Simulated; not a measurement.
# In3Sb: a line through a two-coordinate scan, part 2 of 2

Aim: follow the energy of In₃Sb (Pm-3m, No. 221; 4 atoms in the cell) along one coordinate, volume per atom, with the other held at length along [111] over the lengths across it = 1.075.

DFT LDA, scalar-relativistic, plane waves, PAW.

## Step 7: Point (24.91 Å³, 1.075)

input.yaml

```yaml
crystal:
  lattice:
    - [4.6389767346, 0.113145774, 0.113145774]
    - [0.113145774, 4.6389767346, 0.113145774]
    - [0.113145774, 0.113145774, 4.6389767346]
  atoms:
    - { symbol: In, position: [0.5, 0.5, 0.0] }
    - { symbol: In, position: [0.5, 0.0, 0.5] }
    - { symbol: In, position: [0.0, 0.5, 0.5] }
    - { symbol: Sb, position: [0.0, 0.0, 0.0] }
basis:
  ecutwfc: 420
kpoints:
  mp_grid: { grid: [10, 10, 10] }
hamiltonian:
  xc: lda
  pseudopotentials: { kind: paw, paw: { folder: soft_1 } }
scf:
  occupations: { method: gaussian, width: 0.15 }
output:
  forces: true
  stress: true
  eigenvalues: true
```

Command:

```sh
$ dft run input.yaml --threads 2 --pin off --max-ram 4096MiB --backend cpu --events-out ev --progress --plain --runs-dir out
```

Output, cut to the lines that bear on the results:

```text
[...]
SCF converged after 8 iterations
Free energy (F): -22707.371540 eV
[...]
E sigma→0 (E₀):  -22707.361510 eV
Entropy (-TS):   -0.020061 eV (-5.015 meV/atom)
Fermi energy:    11.167741 eV
[...]
--- Forces (eV/Å), atoms counted from 1 ---
  atom   1  In     0.00000000    -0.00000000     0.00000000
  atom   2  In     0.00000000     0.00000000     0.00000000
  atom   3  In     0.00000000     0.00000000     0.00000000
  atom   4  Sb    -0.00000000    -0.00000000    -0.00000000
[...]
--- Stress (GPa, compression-positive) ---
        1.443285      -0.661536      -0.661536
       -0.661536       1.443285      -0.661536
       -0.661536      -0.661536       1.443285
  P = ⅓ Tr σ = 1.4433 GPa (14.433 kbar)
--- Band table (eV; the first three rows and the last of 116) ---
[...]
```

Wall time 2.9 s (2 threads of AMD EPYC 9R45 (Zen 5), shared host); peak memory 0.59 GiB.

On the map this point reads 8 meV/atom.

## Step 8: Grid point (25.53 Å³, 1.075)

Edit input.yaml of step 7 so:

```diff
@@ -2,5 +2,5 @@
   lattice:
-    - [4.6389767346, 0.113145774, 0.113145774]
-    - [0.113145774, 4.6389767346, 0.113145774]
-    - [0.113145774, 0.113145774, 4.6389767346]
+    - [4.6766676162, 0.1140650638, 0.1140650638]
+    - [0.1140650638, 4.6766676162, 0.1140650638]
+    - [0.1140650638, 0.1140650638, 4.6766676162]
   atoms:
```

Command:

```sh
$ dft run input.yaml --threads 2 --pin off --max-ram 4096MiB --backend cpu --events-out ev --progress --plain --runs-dir out
```

Output, cut to the lines that bear on the results:

```text
[...]
SCF converged after 8 iterations
Free energy (F): -22707.383448 eV
[...]
E sigma→0 (E₀):  -22707.373584 eV
Entropy (-TS):   -0.019727 eV (-4.932 meV/atom)
Fermi energy:    10.780075 eV
[...]
--- Forces (eV/Å), atoms counted from 1 ---
  atom   1  In    -0.00000000    -0.00000000     0.00000000
  atom   2  In    -0.00000000     0.00000000    -0.00000000
  atom   3  In    -0.00000000     0.00000000     0.00000000
  atom   4  Sb     0.00000000     0.00000000    -0.00000000
[...]
--- Stress (GPa, compression-positive) ---
        0.144859      -0.564958      -0.564958
       -0.564958       0.144859      -0.564958
       -0.564958      -0.564958       0.144859
  P = ⅓ Tr σ = 0.1449 GPa (1.449 kbar)
--- Band table (eV; the first three rows and the last of 116) ---
[...]
```

Wall time 3 s (2 threads of AMD EPYC 9R45 (Zen 5), shared host); peak memory 0.59 GiB.

Energy on the map's scale: 4.6 meV/atom.

## Step 9: Variant: ecutwfc 550 eV

Edit input.yaml of step 8 so:

```diff
@@ -11,3 +11,3 @@
 basis:
-  ecutwfc: 420
+  ecutwfc: "550 eV"
 kpoints:
@@ -21,3 +21,3 @@
   forces: true
+  eigenvalues: true
   stress: true
-  eigenvalues: true
```

Command:

```sh
$ dft run input.yaml --threads 2 --pin off --max-ram 4096MiB --backend cpu --events-out ev --progress --plain --runs-dir out
```

Output, cut to the lines that bear on the results:

```text
Warning: <dir> the record states the generating functional pbe (its physics header spells it `PBE`), which answers neither for hamiltonian.xc's functional nor for the lda family's — results may be inconsistent (PPs are generated against a specific XC)
[...]
Warning: RAYON_NUM_THREADS=2 ignored (pool sized by the plan → 2); use --threads N
[...]
Pseudopotentials: kind: paw
Pseudopotential: In, paw, valence charge 13, recommended cutoff 420 eV (normal), <dir>
Pseudopotential: Sb, paw, valence charge 15, recommended cutoff 420 eV (normal), <dir>
Functional definition: SPW92
[...]
Crystal: 4 atoms, lattice volume = 102.105 Å³
Basis set: ecut = 550 eV, 2981 PW (Γ)
Bands: 33, of which v1, the nominal top of the filled ones, is band 27 counted from 1 (26 counted from 0)
Symmetry: 12 space group operations
Space group: R-3m (ITA 166), of the structure as read, at distance tolerance 4.7e-5 Å
k-points: 116 of 1000
[...]
SCF iter   1: F=—  HF=-22707.594528 eV  |F-HF|=—  |Δ(HF+E_count)|=         —  Δρ=1.64e-2  dr2=5.46e-1  ethr=3.10e-3  ⟨swp⟩=7.2  Hψ=16040  notcnv=0  defer=8
[...]
SCF iter   8: F=-22707.385582 eV  HF=-22707.385582 eV  |F-HF|=1.05e-8  |Δ(HF+E_count)|=   3.00e-7  Δρ=3.47e-6  dr2=1.62e-8  ethr=1.85e-10  ⟨swp⟩=10.5  Hψ=19120  notcnv=0
[...]
SCF converged after 8 iterations
Free energy (F): -22707.385582 eV
[...]
E sigma→0 (E₀):  -22707.375718 eV
Entropy (-TS):   -0.019728 eV (-4.932 meV/atom)
Fermi energy:    10.779918 eV
[...]
--- Forces (eV/Å), atoms counted from 1 ---
  atom   1  In    -0.00000000     0.00000000    -0.00000000
  atom   2  In    -0.00000000    -0.00000000    -0.00000000
  atom   3  In     0.00000000    -0.00000000     0.00000000
  atom   4  Sb     0.00000000    -0.00000000    -0.00000000
[...]
--- Stress (GPa, compression-positive) ---
        0.144148      -0.565662      -0.565662
       -0.565662       0.144148      -0.565662
       -0.565662      -0.565662       0.144148
  P = ⅓ Tr σ = 0.1441 GPa (1.441 kbar)
--- Band table (eV; the first three rows and the last of 116) ---
[...]
```

Wall time 4.6 s (2 threads of AMD EPYC 9R45 (Zen 5), shared host); peak memory 0.7 GiB.

| run | ending | energy change | pressure (GPa) | gap (eV) | force (eV/Å) | cycles | time |
| --- | --- | --- | --- | --- | --- | --- | --- |
| step 8 | converged | 0 | 0.1 | 0.00 | 0.00 | 8 | 3 s |
| variant | converged | -0.5 meV/atom | 0.1 | 0.00 | 0.00 | 8 | 4.6 s |

Changing the cutoff moves the energy by -0.5 meV/atom. More plane waves (550 against 420 eV) lower the energy, so the reference carries at least that much basis error. Cost: 4.6 s against 3 s.

## Step 10: Grid point (26.14 Å³, 1.075)

Edit input.yaml of step 8 so:

```diff
@@ -2,5 +2,5 @@
   lattice:
-    - [4.6766676162, 0.1140650638, 0.1140650638]
-    - [0.1140650638, 4.6766676162, 0.1140650638]
-    - [0.1140650638, 0.1140650638, 4.6766676162]
+    - [4.7137950644, 0.1149706113, 0.1149706113]
+    - [0.1149706113, 4.7137950644, 0.1149706113]
+    - [0.1149706113, 0.1149706113, 4.7137950644]
   atoms:
```

Command:

```sh
$ dft run input.yaml --threads 2 --pin off --max-ram 4096MiB --backend cpu --events-out ev --progress --plain --runs-dir out
```

Output, cut to the lines that bear on the results:

```text
Warning: <dir> the record states the generating functional pbe (its physics header spells it `PBE`), which answers neither for hamiltonian.xc's functional nor for the lda family's — results may be inconsistent (PPs are generated against a specific XC)
[...]
Warning: RAYON_NUM_THREADS=2 ignored (pool sized by the plan → 2); use --threads N
[...]
Pseudopotentials: kind: paw
Pseudopotential: In, paw, valence charge 13, recommended cutoff 420 eV (normal), <dir>
Pseudopotential: Sb, paw, valence charge 15, recommended cutoff 420 eV (normal), <dir>
Functional definition: SPW92
[...]
Crystal: 4 atoms, lattice volume = 104.556 Å³
Basis set: ecut = 420 eV, 2025 PW (Γ)
Bands: 33, of which v1, the nominal top of the filled ones, is band 27 counted from 1 (26 counted from 0)
Symmetry: 12 space group operations
Space group: R-3m (ITA 166), of the structure as read, at distance tolerance 4.7e-5 Å
k-points: 116 of 1000
[...]
SCF iter   1: F=—  HF=-22707.581096 eV  |F-HF|=—  |Δ(HF+E_count)|=         —  Δρ=1.60e-2  dr2=5.39e-1  ethr=3.10e-3  ⟨swp⟩=7.1  Hψ=15748  notcnv=0  defer=6
[...]
SCF iter   8: F=-22707.376837 eV  HF=-22707.376837 eV  |F-HF|=7.70e-9  |Δ(HF+E_count)|=   2.86e-7  Δρ=3.51e-6  dr2=1.43e-8  ethr=1.85e-10  ⟨swp⟩=10.3  Hψ=19036  notcnv=0
[...]
SCF converged after 8 iterations
Free energy (F): -22707.376837 eV
[...]
E sigma→0 (E₀):  -22707.367044 eV
Entropy (-TS):   -0.019586 eV (-4.896 meV/atom)
Fermi energy:    10.410312 eV
[...]
--- Forces (eV/Å), atoms counted from 1 ---
  atom   1  In     0.00000000     0.00000000     0.00000000
  atom   2  In    -0.00000000     0.00000000    -0.00000000
  atom   3  In     0.00000000     0.00000000    -0.00000000
  atom   4  Sb    -0.00000000     0.00000000     0.00000000
[...]
--- Stress (GPa, compression-positive) ---
       -0.983018      -0.482773      -0.482773
       -0.482773      -0.983018      -0.482773
       -0.482773      -0.482773      -0.983018
  P = ⅓ Tr σ = -0.9830 GPa (-9.830 kbar)
--- Band table (eV; the first three rows and the last of 116) ---
[...]
```

It took 3.1 s on 2 threads of AMD EPYC 9R45 (Zen 5), shared host; peak memory 0.6 GiB.

That is 6 meV/atom from the zero.

## Step 11: Point (26.75 Å³, 1.075)

Edit input.yaml of step 10 so:

```diff
@@ -2,5 +2,5 @@
   lattice:
-    - [4.7137950644, 0.1149706113, 0.1149706113]
-    - [0.1149706113, 4.7137950644, 0.1149706113]
-    - [0.1149706113, 0.1149706113, 4.7137950644]
+    - [4.7503001129, 0.1158609784, 0.1158609784]
+    - [0.1158609784, 4.7503001129, 0.1158609784]
+    - [0.1158609784, 0.1158609784, 4.7503001129]
   atoms:
```

Command:

```sh
$ dft run input.yaml --threads 2 --pin off --max-ram 4096MiB --backend cpu --events-out ev --progress --plain --runs-dir out
```

Output, cut to the lines that bear on the results:

```text
[...]
SCF converged after 8 iterations
Free energy (F): -22707.354185 eV
[...]
E sigma→0 (E₀):  -22707.344359 eV
Entropy (-TS):   -0.019651 eV (-4.913 meV/atom)
Fermi energy:    10.058570 eV
[...]
--- Forces (eV/Å), atoms counted from 1 ---
  atom   1  In     0.00000000     0.00000000    -0.00000000
  atom   2  In     0.00000000     0.00000000     0.00000000
  atom   3  In    -0.00000000     0.00000000     0.00000000
  atom   4  Sb    -0.00000000     0.00000000     0.00000000
[...]
--- Stress (GPa, compression-positive) ---
       -1.958874      -0.412262      -0.412262
       -0.412262      -1.958874      -0.412262
       -0.412262      -0.412262      -1.958874
  P = ⅓ Tr σ = -1.9589 GPa (-19.589 kbar)
--- Band table (eV; the first three rows and the last of 116) ---
[...]
```

Run time: 3.1 s. Hardware: 2 threads of AMD EPYC 9R45 (Zen 5), shared host; peak memory 0.6 GiB.

On the map this point reads 12 meV/atom.

## Step 12: Grid point (27.36 Å³, 1.075)

Edit input.yaml of step 11 so:

```diff
@@ -2,5 +2,5 @@
   lattice:
-    - [4.7503001129, 0.1158609784, 0.1158609784]
-    - [0.1158609784, 4.7503001129, 0.1158609784]
-    - [0.1158609784, 0.1158609784, 4.7503001129]
+    - [4.7863108604, 0.1167392893, 0.1167392893]
+    - [0.1167392893, 4.7863108604, 0.1167392893]
+    - [0.1167392893, 0.1167392893, 4.7863108604]
   atoms:
```

Command:

```sh
$ dft run input.yaml --threads 2 --pin off --max-ram 4096MiB --backend cpu --events-out ev --progress --plain --runs-dir out
```

Output, cut to the lines that bear on the results:

```text
[...]
SCF converged after 8 iterations
Free energy (F): -22707.317584 eV
[...]
E sigma→0 (E₀):  -22707.307675 eV
Entropy (-TS):   -0.019819 eV (-4.955 meV/atom)
Fermi energy:    9.722961 eV
[...]
--- Forces (eV/Å), atoms counted from 1 ---
  atom   1  In     0.00000000     0.00000000     0.00000000
  atom   2  In    -0.00000000    -0.00000000    -0.00000000
  atom   3  In     0.00000000    -0.00000000    -0.00000000
  atom   4  Sb     0.00000000     0.00000000     0.00000000
[...]
--- Stress (GPa, compression-positive) ---
       -2.804476      -0.350941      -0.350941
       -0.350941      -2.804476      -0.350941
       -0.350941      -0.350941      -2.804476
  P = ⅓ Tr σ = -2.8045 GPa (-28.045 kbar)
--- Band table (eV; the first three rows and the last of 116) ---
[...]
```

Wall time 3.1 s (2 threads of AMD EPYC 9R45 (Zen 5), shared host); peak memory 0.61 GiB.

That is 21 meV/atom from the zero.

## Step 13: Grid point (28.59 Å³, 1.075)

Edit input.yaml of step 12 so:

```diff
@@ -2,5 +2,5 @@
   lattice:
-    - [4.7863108604, 0.1167392893, 0.1167392893]
-    - [0.1167392893, 4.7863108604, 0.1167392893]
-    - [0.1167392893, 0.1167392893, 4.7863108604]
+    - [4.8566934936, 0.1184559389, 0.1184559389]
+    - [0.1184559389, 4.8566934936, 0.1184559389]
+    - [0.1184559389, 0.1184559389, 4.8566934936]
   atoms:
```

Command:

```sh
$ dft run input.yaml --threads 2 --pin off --max-ram 4096MiB --backend cpu --events-out ev --progress --plain --runs-dir out
```

Output, cut to the lines that bear on the results:

```text
[...]
SCF converged after 8 iterations
Free energy (F): -22707.209975 eV
[...]
E sigma→0 (E₀):  -22707.199924 eV
Entropy (-TS):   -0.020102 eV (-5.026 meV/atom)
Fermi energy:    9.097793 eV
[...]
--- Forces (eV/Å), atoms counted from 1 ---
  atom   1  In     0.00000000    -0.00000000    -0.00000000
  atom   2  In     0.00000000     0.00000000     0.00000000
  atom   3  In     0.00000000    -0.00000000    -0.00000000
  atom   4  Sb    -0.00000000    -0.00000000     0.00000000
[...]
--- Stress (GPa, compression-positive) ---
       -4.167204      -0.249873      -0.249873
       -0.249873      -4.167204      -0.249873
       -0.249873      -0.249873      -4.167204
  P = ⅓ Tr σ = -4.1672 GPa (-41.672 kbar)
--- Band table (eV; the first three rows and the last of 116) ---
[...]
```

Run time: 4 s. Hardware: 2 threads of AMD EPYC 9R45 (Zen 5), shared host; peak memory 0.62 GiB.

That is 48 meV/atom from the zero.

## Step 14: The line in numbers

The summary covers parts 1 to 2.

| volume per atom (Å³) | step | energy (meV/atom) | slope (meV/atom per Å³) | pressure (GPa) |
| --- | --- | --- | --- | --- |
| 22.46 | 3 | 82 | −56 | 9.0 |
| 23.08 | 4 | 52 | −42 | 6.7 |
| 23.69 | 5 | 30 | −29 | 4.7 |
| 24.30 | 6 | 16 | −18 | 2.9 |
| 24.91 | 7 | 8 | −9 | 1.4 |
| 25.53 | 8 | 4.6 | −1 | 0.1 |
| 26.14 | 10 | 6 | 6 | −1.0 |
| 26.75 | 11 | 12 | 12 | −2.0 |
| 27.36 | 12 | 21 | 18 | −2.8 |
| 27.98 | – | 33 | 22 | −3.5 |
| 28.59 | 13 | 48 | 26 | −4.2 |

Energies count from the relaxed crystal. Rows without a step come from runs not printed here or follow by symmetry. Slopes come from the forces (and the stress, where the cell changes), not from differences of energies.

| run | outcome |
| --- | --- |
| step 9, run with ecutwfc 550 eV (against step 8) | -0.5 meV/atom |

In words: Of the points computed the energy is lowest at 25.53 Å³, 4.6 meV/atom from the zero. A fit to energies and slopes at the lowest point and its two neighbours puts the minimum at 25.600 Å³, with a curvature of about 12 meV/atom per (Å³)². V·d²E/dV² there is about 50 GPa, a bulk modulus under this line's constraint. The well is lopsided: two grid steps out, the energy rises by 11 meV/atom towards smaller values and 7 meV/atom towards larger ones. The highest point computed, at 22.46 Å³, lies 77 meV/atom above the lowest. This is one cut through a surface in two coordinates; the map's lowest point lies off it. The runs treat Sb without spin-orbit coupling.
